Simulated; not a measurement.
# KBaGdWO6 (F-43m): the equilibrium volume, part 2 of 3

At what volume is KBaGdWO6 (F-43m) free of pressure?

DFT PBEsol, scalar-relativistic, plane waves, PAW. The steps go on from the part before.

### Step 3. Full relaxation (PBEsol, 4×4×4 mesh)

Contents of input.yaml:

```yaml
crystal:
  lattice:
    - [0.0, 4.2706933, 4.2706933]
    - [4.2706933, 0.0, 4.2706933]
    - [4.2706933, 4.2706933, 0.0]
  atoms:
    - { symbol: Ba, position: [0.25, 0.25, 0.25] }
    - { symbol: Gd, position: [0.0, 0.0, 0.0], spin: 7.46 }
    - { symbol: K, position: [0.75, 0.75, 0.75] }
    - { symbol: O, position: [0.73049563, 0.26950437, 0.26950437] }
    - { symbol: O, position: [0.26950437, 0.73049563, 0.73049563] }
    - { symbol: O, position: [0.26950437, 0.73049563, 0.26950437] }
    - { symbol: O, position: [0.73049563, 0.26950437, 0.73049563] }
    - { symbol: O, position: [0.26950437, 0.26950437, 0.73049563] }
    - { symbol: O, position: [0.73049563, 0.73049563, 0.26950437] }
    - { symbol: W, position: [0.5, 0.5, 0.5] }
basis:
  ecutwfc: 420
kpoints:
  mp_grid: { grid: [4, 4, 4] }
hamiltonian:
  xc: pbesol
scf:
  occupations: { method: gaussian, width: 0.1 }
output:
  forces: true
  stress: true
  eigenvalues: true
  populations: true
  hubbard: { sites: [{ species: Gd, l: f }] }
magnetization:
  spin_polarized: true
relax:
  adjacent_minimum: "off"
  f_tol: 0.05
  max_steps: 80
  cell: { stress_tol: 0.5 }
```

Started as:

```bash
dft run input.yaml --threads 8 --pin off --max-ram 14336MiB --backend cpu --events-out ev --progress --plain --runs-dir out
```

What it wrote:

```text
Warning: RAYON_NUM_THREADS=8 ignored (pool sized by the plan → 8); use --threads N
Gd: projections on atomic orbitals take those of the free atom [Kr 4d10] 4f7 5s2 5p6 5d1 6s2, of charge +0.00 (hamiltonian.pseudopotentials.projection_atoms); the dataset's partial waves leave at most 2.5e-4 of an orbital's norm unspanned inside its sphere
Engine: dft, aarch64-unknown-linux-gnu
Pseudopotentials: kind: paw
Pseudopotential: Ba, paw, valence charge 10, recommended cutoff 420 eV (normal), Ba.paw
Pseudopotential: Gd, paw, valence charge 18, recommended cutoff 420 eV (normal), Gd.paw
Pseudopotential: K, paw, valence charge 9, recommended cutoff 420 eV (normal), K.paw
Pseudopotential: O, paw, valence charge 6, recommended cutoff 420 eV (normal), O.paw
Pseudopotential: W, paw, valence charge 14, recommended cutoff 420 eV (normal), W.paw
Functional definition: PBEsol
  exchange = pbesol_x
  correlation = pbesol_c
Crystal: 10 atoms, lattice volume = 155.785 Å³
Basis set: ecut = 420 eV, 3071 PW (Γ), exchange–correlation on 90×90×90 points (8 copies of the dense FFT grid, shifted against one another)
Bands: 58, of which v1, the nominal top of the filled ones, is band 44 counted from 1 (43 counted from 0)
Symmetry: 24 space group operations
Space group: F-43m (ITA 216), of the structure as read, at distance tolerance 5.4e-5 Å
Magnetic group: BNS 216.74 (UNI 1576), of the structure as read, at distance tolerance 5.4e-5 Å
k-points: 8 of 64 (time reversal used)
Non-local potential: Ba, projectors of the file, l = 0: 3, l = 1: 2, l = 2: 2, l = 3: 2
Non-local potential: Gd, projectors of the file, l = 0: 3, l = 1: 2, l = 2: 2, l = 3: 3
Non-local potential: K, projectors of the file, l = 0: 3, l = 1: 2, l = 2: 2
Non-local potential: O, projectors of the file, l = 0: 2, l = 1: 2, l = 2: 1
Non-local potential: W, projectors of the file, l = 0: 3, l = 1: 2, l = 2: 2, l = 3: 1
PAW form: soft (Blöchl's): semilocal exchange-correlation on the pseudo side does not see the compensation charge
PAW frozen core: Ba, regenerated for the run's functional, and the local potential with it (the file was generated under x = pbe(κ = 0.804, μ = 0.2195149727645171), c = pbe(β = 0.06672455060314922))
PAW frozen core: Gd, regenerated for the run's functional, and the local potential with it (the file was generated under x = pbe(κ = 0.804, μ = 0.2195149727645171), c = pbe(β = 0.06672455060314922))
PAW frozen core: K, regenerated for the run's functional, and the local potential with it (the file was generated under x = pbe(κ = 0.804, μ = 0.2195149727645171), c = pbe(β = 0.06672455060314922))
PAW frozen core: O, regenerated for the run's functional, and the local potential with it (the file was generated under x = pbe(κ = 0.804, μ = 0.2195149727645171), c = pbe(β = 0.06672455060314922))
PAW frozen core: W, regenerated for the run's functional, and the local potential with it (the file was generated under x = pbe(κ = 0.804, μ = 0.2195149727645171), c = pbe(β = 0.06672455060314922))
PAW one-centre angular grid: Ba, 194 points (default); XC on 64 Gauss nodes
PAW one-centre angular grid: Gd, 590 points (default); XC on 64 Gauss nodes
PAW one-centre angular grid: K, 110 points (default); XC on 64 Gauss nodes
PAW one-centre angular grid: O, 110 points (default); XC on 64 Gauss nodes
PAW one-centre angular grid: W, 590 points (default); XC on 64 Gauss nodes
Initial density: superposition of atomic densities (chi_scale 0.1, normalization cell, long waves kept (reshape's long-wave potential 0.02 eV rms))
Starting moments: Σ|m| = 7.46 μB on 1 of 10 sites
Initial wavefunctions: pseudopotential atomic-orbital guess
Functional: x = pbesol(κ = 0.804, μ = 0.12345679012345678), c = pbesol(β = 0.046)
SCF iter   1: F=—  HF=-30253.431211 eV  |F-HF|=—  |Δ(HF+E_count)|=         —  Δρ=5.59e-2 (↑5.59e-2 ↓5.37e-2)  dr2=5.80e1  dr2_m=7.97e-2  M=7.000 μB ∫|m|=7.000 μB  β_m=0.30  ethr=3.10e-3  ⟨swp⟩=12.4  Hψ=5111  notcnv=0
Mixer restart at iter 1: flushing history
preconditioner: auto → Resta (q_TF=auto, 2.476 Å⁻¹)  ε∞=5.3  [insulator: Δε(μ)=0.673 eV  Ē_g=12.262 eV  σ=0.100 eV  W_gap=1.00  n_scr=50 (ndim 8)  ℏωp=25.4 eV  f_vac=0.000  D(μ)=0.00/eV (n_scr^D=0)  ε∞_Penn≈5.3]
spin=Collinear: Resta preconditioning applied to the charge; magnetization (m = ρ↑ − ρ↓) channel mixes plain (no charge-response kernel on spin).
SCF iter   2: F=—  HF=-30244.169536 eV  |F-HF|=—  |Δ(HF+E_count)|=    9.26e0  Δρ=3.12e-2 (↑3.12e-2 ↓3.07e-2)  dr2=1.76e1  dr2_m=7.74e-2  M=7.000 μB ∫|m|=7.000 μB  β_m=0.45  ethr=3.10e-3  ⟨swp⟩=4.9  Hψ=2182  notcnv=0  defer=101
SCF iter   3: F=—  HF=-30240.352167 eV  |F-HF|=—  |Δ(HF+E_count)|=    3.82e0  Δρ=1.58e-2 (↑1.58e-2 ↓1.51e-2)  dr2=1.29e0  dr2_m=4.21e-2  M=7.000 μB ∫|m|=7.000 μB  β_m=0.41  ethr=3.10e-3  ⟨swp⟩=5.1  Hψ=2865  notcnv=0  defer=97
SCF iter   4: F=—  HF=-30240.119946 eV  |F-HF|=—  |Δ(HF+E_count)|=   2.32e-1  Δρ=8.43e-3 (↑6.38e-3 ↓8.43e-3)  dr2=1.98e-1  dr2_m=3.07e-2  M=7.000 μB ∫|m|=7.001 μB  β_m=0.71  ethr=1.49e-3  ⟨swp⟩=3.3  Hψ=1592  notcnv=0  defer=97
SCF iter   5: F=—  HF=-30240.365920 eV  |F-HF|=—  |Δ(HF+E_count)|=   2.46e-1  Δρ=4.75e-3 (↑1.93e-3 ↓4.75e-3)  dr2=6.84e-2  dr2_m=4.22e-3  M=7.000 μB ∫|m|=7.006 μB  β_m=0.77  ethr=2.28e-4  ⟨swp⟩=2.9  Hψ=1911  notcnv=0  defer=96
SCF iter   6: F=—  HF=-30240.410126 eV  |F-HF|=—  |Δ(HF+E_count)|=   4.42e-2  Δρ=2.13e-3 (↑1.55e-3 ↓2.13e-3)  dr2=2.79e-2  dr2_m=4.62e-4  M=7.000 μB ∫|m|=7.014 μB  β_m=0.86  ethr=7.86e-5  ⟨swp⟩=3.1  Hψ=1845  notcnv=0  defer=97
SCF iter   7: F=—  HF=-30240.403711 eV  |F-HF|=—  |Δ(HF+E_count)|=   6.42e-3  Δρ=6.45e-4 (↑6.45e-4 ↓5.39e-4)  dr2=2.73e-3  dr2_m=1.59e-5  M=7.000 μB ∫|m|=7.015 μB  β_m=0.81  ethr=3.21e-5  ⟨swp⟩=2.4  Hψ=1592  notcnv=0  defer=96
SCF iter   8: F=—  HF=-30240.403186 eV  |F-HF|=—  |Δ(HF+E_count)|=   5.24e-4  Δρ=2.52e-4 (↑2.16e-4 ↓2.52e-4)  dr2=5.64e-4  dr2_m=3.99e-6  M=7.000 μB ∫|m|=7.014 μB  β_m=0.91  ethr=3.14e-6  ⟨swp⟩=2.1  Hψ=1721  notcnv=0  defer=96
SCF iter   9: F=—  HF=-30240.403063 eV  |F-HF|=—  |Δ(HF+E_count)|=   1.23e-4  Δρ=6.63e-5 (↑6.63e-5 ↓6.31e-5)  dr2=4.43e-5  dr2_m=1.07e-7  M=7.000 μB ∫|m|=7.014 μB  β_m=0.95  ethr=6.48e-7  ⟨swp⟩=2.0  Hψ=1423  notcnv=0  defer=96
SCF iter  10: F=—  HF=-30240.403089 eV  |F-HF|=—  |Δ(HF+E_count)|=   2.58e-5  Δρ=9.65e-6 (↑9.65e-6 ↓7.32e-6)  dr2=8.18e-7  dr2_m=6.63e-9  M=7.000 μB ∫|m|=7.014 μB  β_m=0.98  ethr=5.09e-8  ⟨swp⟩=2.1  Hψ=1330  notcnv=0  defer=96
SCF iter  11: F=—  HF=-30240.403089 eV  |F-HF|=—  |Δ(HF+E_count)|=   1.29e-8  Δρ=2.25e-6 (↑2.25e-6 ↓1.81e-6)  dr2=2.54e-8  dr2_m=3.01e-9  M=7.000 μB ∫|m|=7.014 μB  β_m=0.99  ethr=9.40e-10  ⟨swp⟩=2.1  Hψ=1522  notcnv=0  defer=96
iter 12 did not close the SCF: its close was put off until two iterations running show no level that it waits for move by more than its bar (scf_convergence_deferred on its scf_iter line)
SCF iter  12: F=-30240.403089 eV  HF=-30240.403089 eV  |F-HF|=5.01e-9  |Δ(HF+E_count)|=  3.64e-11  Δρ=1.09e-6 (↑1.01e-6 ↓1.09e-6)  dr2=6.74e-9  dr2_m=9.59e-11  M=7.000 μB ∫|m|=7.014 μB  β_m=0.94  ethr=2.92e-11  ⟨swp⟩=16.2  Hψ=5940  notcnv=0
iter 13 did not close the SCF: its close was put off until two iterations running show no level that it waits for move by more than its bar (scf_convergence_deferred on its scf_iter line)
SCF iter  13: F=-30240.403089 eV  HF=-30240.403089 eV  |F-HF|=5.71e-10  |Δ(HF+E_count)|=   1.23e-9  Δρ=3.50e-7 (↑2.36e-7 ↓3.50e-7)  dr2=7.85e-10  dr2_m=2.45e-11  M=7.000 μB ∫|m|=7.014 μB  β_m=0.97  ethr=7.75e-12  ⟨swp⟩=1.2  Hψ=2428  notcnv=0
SCF iter  14: F=-30240.403089 eV  HF=-30240.403089 eV  |F-HF|=4.37e-11  |Δ(HF+E_count)|=  1.71e-10  Δρ=8.70e-8 (↑8.70e-8 ↓8.15e-8)  dr2=6.17e-11  dr2_m=8.19e-13  M=7.000 μB ∫|m|=7.014 μB  ethr=1.00e-12  ⟨swp⟩=1.0  Hψ=2343  notcnv=0
SCF 1 converged in 14 iterations: F = -30240.403089 eV  dr2 = 6.17e-11
relax step   1: F+E_penalty+E_count = -30240.40308910 eV  Δ(F+E_penalty+E_count) = +0.000e0 eV  max|allowed force component| = 7.474e-1 eV/Å  Δτ_max = 0.0000 Å  P = -8.973 GPa  Ω = 155.785 Å³  (14 SCF iters, accepted)
[... 21 lines left out ...]
relax step   2: F+E_penalty+E_count = -30240.62622868 eV  Δ(F+E_penalty+E_count) = -2.231e-1 eV  max|allowed force component| = 3.048e-1 eV/Å  Δτ_max = 0.0124 Å  P = +5.627 GPa  Ω = 140.937 Å³  energy of the carried Pulay correction = +4.816e-2 eV  (10 SCF iters, dr2 threshold 1.00e-6 eV, accepted)
[... 14 lines left out ...]
relax step   3: F+E_penalty+E_count = -30240.71335012 eV  Δ(F+E_penalty+E_count) = -8.712e-2 eV  max|allowed force component| = 4.179e-2 eV/Å  Δτ_max = 0.0163 Å  P = -0.571 GPa  Ω = 147.028 Å³  energy of the carried Pulay correction = +2.783e-2 eV  (8 SCF iters, dr2 threshold 1.00e-6 eV, accepted)
[... 11 lines left out ...]
relax step   4: F+E_penalty+E_count = -30240.71584720 eV  Δ(F+E_penalty+E_count) = -2.497e-3 eV  max|allowed force component| = 3.932e-3 eV/Å  Δτ_max = 0.0001 Å  P = -0.042 GPa  Ω = 146.549 Å³  energy of the carried Pulay correction = +2.940e-2 eV  (5 SCF iters, dr2 threshold 8.15e-7 eV, accepted)
[... 12 lines left out ...]
relax step   5: F+E_penalty+E_count = -30240.69472231 eV  Δ(F+E_penalty+E_count) = +2.112e-2 eV  max|allowed force component| = 4.360e-3 eV/Å  Δτ_max = 0.0000 Å  P = -0.304 GPa  Ω = 146.549 Å³  stress off target by 3.04e-1 GPa  SCF on the basis re-selected at this cell (its energy is not comparable with the rows above)  (6 SCF iters)
basis re-selected at this cell: Δ(F+E_penalty+E_count) = +2.112e-2 eV, ΔP = -0.261 GPa vs the last step (what re-selecting the basis moved, of the pressure what is left beyond the Pulay correction that the steps carried, after the strain that the cell walked since its last selection, with what the two solves' SCF thresholds leave and, on support functions, any second-order correction that the steps lacked; it is no measure of the basis error at this ecutwfc). The dense FFT grid was sized anew with the basis: this SCF ran on 40×40×40 points, the steps before it on 45×45×45, so part of this shift can come from that change (see relax.cell in the input reference). This SCF's stress stands 3.04e-1 GPa from its target on what of the cell is left free (relax.cell.stress_tol is 5.00e-1 GPa) and its largest allowed force component is 4.36e-3 eV/Å (relax.f_tol is 5.00e-2 eV/Å): within both
SCF converged after 6 iterations
Magnetization: 7.0000 μB (47.0000 up, 40.0000 down)
Absolute magnetization: 7.0135 μB (∫|ρ↑−ρ↓|, with the PAW one-centre terms)
Spin contamination: 0.0074 ħ² per cell (⟨S²⟩ above its minimum at these occupations)
Per-site moments (μB) at R_I (Å): [(0.0016526231910009104, 1.2225076696022157), (6.757814345657865, 0.932020222635419), (0.0006797296099990791, 1.2225076696022155), (0.0024526212056961557, 0.7941144787642574), (0.002452621205696153, 0.7941144787642578), (0.0024526212056963444, 0.7941144787642574), (0.0024526212056962394, 0.7941144787642578), (0.0024526212056962884, 0.7941144787642574), (0.0024526212056964003, 0.7941144787642578), (0.0074373969359137595, 0.7941144787642574)]
Free energy (F): -30240.694722 eV
Harris-Foulkes:  -30240.694722 eV  (|F-HF|=2.71e-9)
Internal energy: -30240.694722 eV  (E = F + TS)
E sigma→0 (E₀):  -30240.694722 eV
Fermi energy:    10.247934 eV
--- Per-component energies (eV) ---
  E_band       = -306.365540
  E_kinetic    = 2327.018499
  E_local      = -6173.317275  (includes V_loc(G=0)·N_el)
  E_nonlocal   = 651.593682
  E_hartree    = 2377.436881
  E_xc         = -1237.983171
  E_vxc        = -1355.905602  (∫ρ·V_xc dr)
  E_paw        = -21597.020780  (= ΣΔE_a)
  E_vpaw       = -510.640573  (= ΣTr[D̂ρ^β])
  E_aug_tail   = 0.014533  (compensation charges beyond the density's cutoff)
  E_ewald      = -6589.791100
  E_core_change = 1.354009  (= ΣΔE_core)
  E_smearing   = -0.000000  (= −TS)
  E_closure    = 0.000000  (closes the sum)
  Σ components = -30240.694722   (vs F -30240.694722, Δ=0.00e0)
--- Forces (eV/Å), atoms counted from 1 ---
  atom   1  Ba    -0.00000000    -0.00000000    -0.00000000
  atom   2  Gd    -0.00000000     0.00000000     0.00000000
  atom   3  K      0.00000000     0.00000000     0.00000000
  atom   4  O      0.00435990     0.00000000     0.00000000
  atom   5  O     -0.00435990     0.00000000     0.00000000
  atom   6  O     -0.00000000     0.00435990     0.00000000
  atom   7  O     -0.00000000    -0.00435990     0.00000000
  atom   8  O      0.00000000    -0.00000000     0.00435990
  atom   9  O      0.00000000     0.00000000    -0.00435990
  atom  10  W     -0.00000000     0.00000000     0.00000000
  max |Σ_I F_I| component: 8.10e-18 eV/Å
--- Stress (GPa, compression-positive) ---
       -0.303609      -0.000000      -0.000000
       -0.000000      -0.303609       0.000000
       -0.000000       0.000000      -0.303609
  P = ⅓ Tr σ = -0.3036 GPa (-3.036 kbar)
--- Band table (eV; the first three rows and the last of 16) ---
  k-point 0 ↑: bands = ["-65.1714", "-32.9517", "-29.4300", "-29.4300", "-29.4300", "-18.5703", "-16.3440", "-10.9436", "-10.9436", "-10.9436", "-8.0168", "-7.4637", "-7.4637", "-6.2365", "-6.2365", "-6.2365", "-2.2835", "-2.2835", "-2.2835", "-1.7386", "-1.7386", "-1.7386", "4.2863", "4.2863", "4.5668", "5.2917", "5.2917", "5.2917", "7.0284", "7.0284", "7.0284", "7.3175", "7.3175", "7.3175", "7.3676", "7.3676", "7.3676", "7.6020", "8.2541", "8.2541", "8.2541", "9.0004", "9.0004", "9.0004", "9.0052", "9.0052", "9.0052", "11.6039", "11.6039", "11.6039", "14.5606", "14.5812", "14.5812", "15.3200", "15.3200", "15.3200", "16.4600", "16.4600"]
[... 3 lines left out ...]
--- Relaxed structure (4 steps of the walk, 4 accepted, 1 SCFs on fresh bases) ---
  F+E_penalty+E_count = -30240.69472231 eV   max|allowed force component| = 4.360e-3 eV/Å   (the final SCF, on the basis selected at the relaxed cell)
  cell:  # Å, volume = 146.5488 Å³
    - [2.496732296118839e-33, 4.184568973090125, 4.184568973090125]
    - [4.184568973090125, 6.280046030543814e-33, 4.184568973090125]
    - [4.184568973090125, 4.184568973090125, 7.96151880139936e-33]
  atoms:
    - { symbol: Ba, position: [0.25, 0.25, 0.25] }
    - { symbol: Gd, position: [1.999228581533292e-20, -6.09288710562559e-20, -6.061153318617129e-20] }
    - { symbol: K, position: [0.75, 0.75, 0.75] }
    - { symbol: O, position: [0.7300267986386958, 0.2699732013613042, 0.2699732013613042] }
    - { symbol: O, position: [0.2699732013613041, 0.7300267986386959, 0.7300267986386959] }
    - { symbol: O, position: [0.2699732013613042, 0.7300267986386958, 0.2699732013613042] }
    - { symbol: O, position: [0.7300267986386959, 0.2699732013613041, 0.7300267986386959] }
    - { symbol: O, position: [0.2699732013613042, 0.2699732013613042, 0.7300267986386958] }
    - { symbol: O, position: [0.7300267986386959, 0.7300267986386959, 0.2699732013613041] }
    - { symbol: W, position: [0.5, 0.5, 0.5] }
--- Löwdin populations: 10 sites ---
  site symbol       q [e]    m [muB]
     0     Ba      8.1408     0.0017
     1     Gd     17.2825     6.9213
     2      K      8.2217     0.0009
     3      O      6.7567     0.0093
     4      O      6.7567     0.0093
     5      O      6.7567     0.0093
     6      O      6.7567     0.0093
     7      O      6.7567     0.0093
     8      O      6.7567     0.0093
     9      W     12.2673     0.0147
  spilling = 0.006291 (of n_electrons = 87.000000)
--- Occupation matrices: 1 shell (Löwdin-built; ε = 2.00e-2, provisional) ---
  Gd1 f_4F: site group Td (-43m)
  Gd1 f_4F up     Tr n = 6.9900  λ = 0.998 0.998 0.998 0.999 0.999 0.999 1.000  [7× z3 0.14 (T1u 0.43) T1(0.43)]
  Gd1 f_4F dn     Tr n = 0.1546  λ = 0.000 0.014 0.014 0.014 0.037 0.037 0.037  [4× z(x2-y2) 0.25 (T2u 0.75) T1(0.75) | 3× z3 0.33 (T1u 1.00) T2(1.00)]
  Tr n, λ and their labels are of the run-group-symmetrised matrices; stabiliser: 24 of 48 elements of G0×{1,Θ} (closed), max defect 5.8e-15 at τ = 4.2e-3
```

Run time: 18 s. Hardware: 8 threads of Arm Neoverse V1, shared host; peak memory 0.82 GiB.

Relaxation path:

```
step  energy from step 1 (meV/atom)  largest force component (eV/Å)  pressure (GPa)  volume (Å³/atom)
   1                            0.0                           0.747           -8.97            15.578
   2                          -22.3                           0.305            5.63            14.094
   3                          -31.0                           0.042           -0.57            14.703
   4                          -31.3                           0.004           -0.04            14.655
   5                          -29.2                           0.004           -0.30            14.655
```

Step 1 is the start. Step 5 repeats the geometry before it on a plane-wave basis chosen anew for the final cell, which shifts the energy by +2.1 meV/atom.

In short: volume 14.655 Å³/atom, pressure -0.30 GPa, gap on the mesh 2.48 eV, spin moments in the atoms' spheres Gd 6.76 μB.

(Part 2 of 3 ends here.)
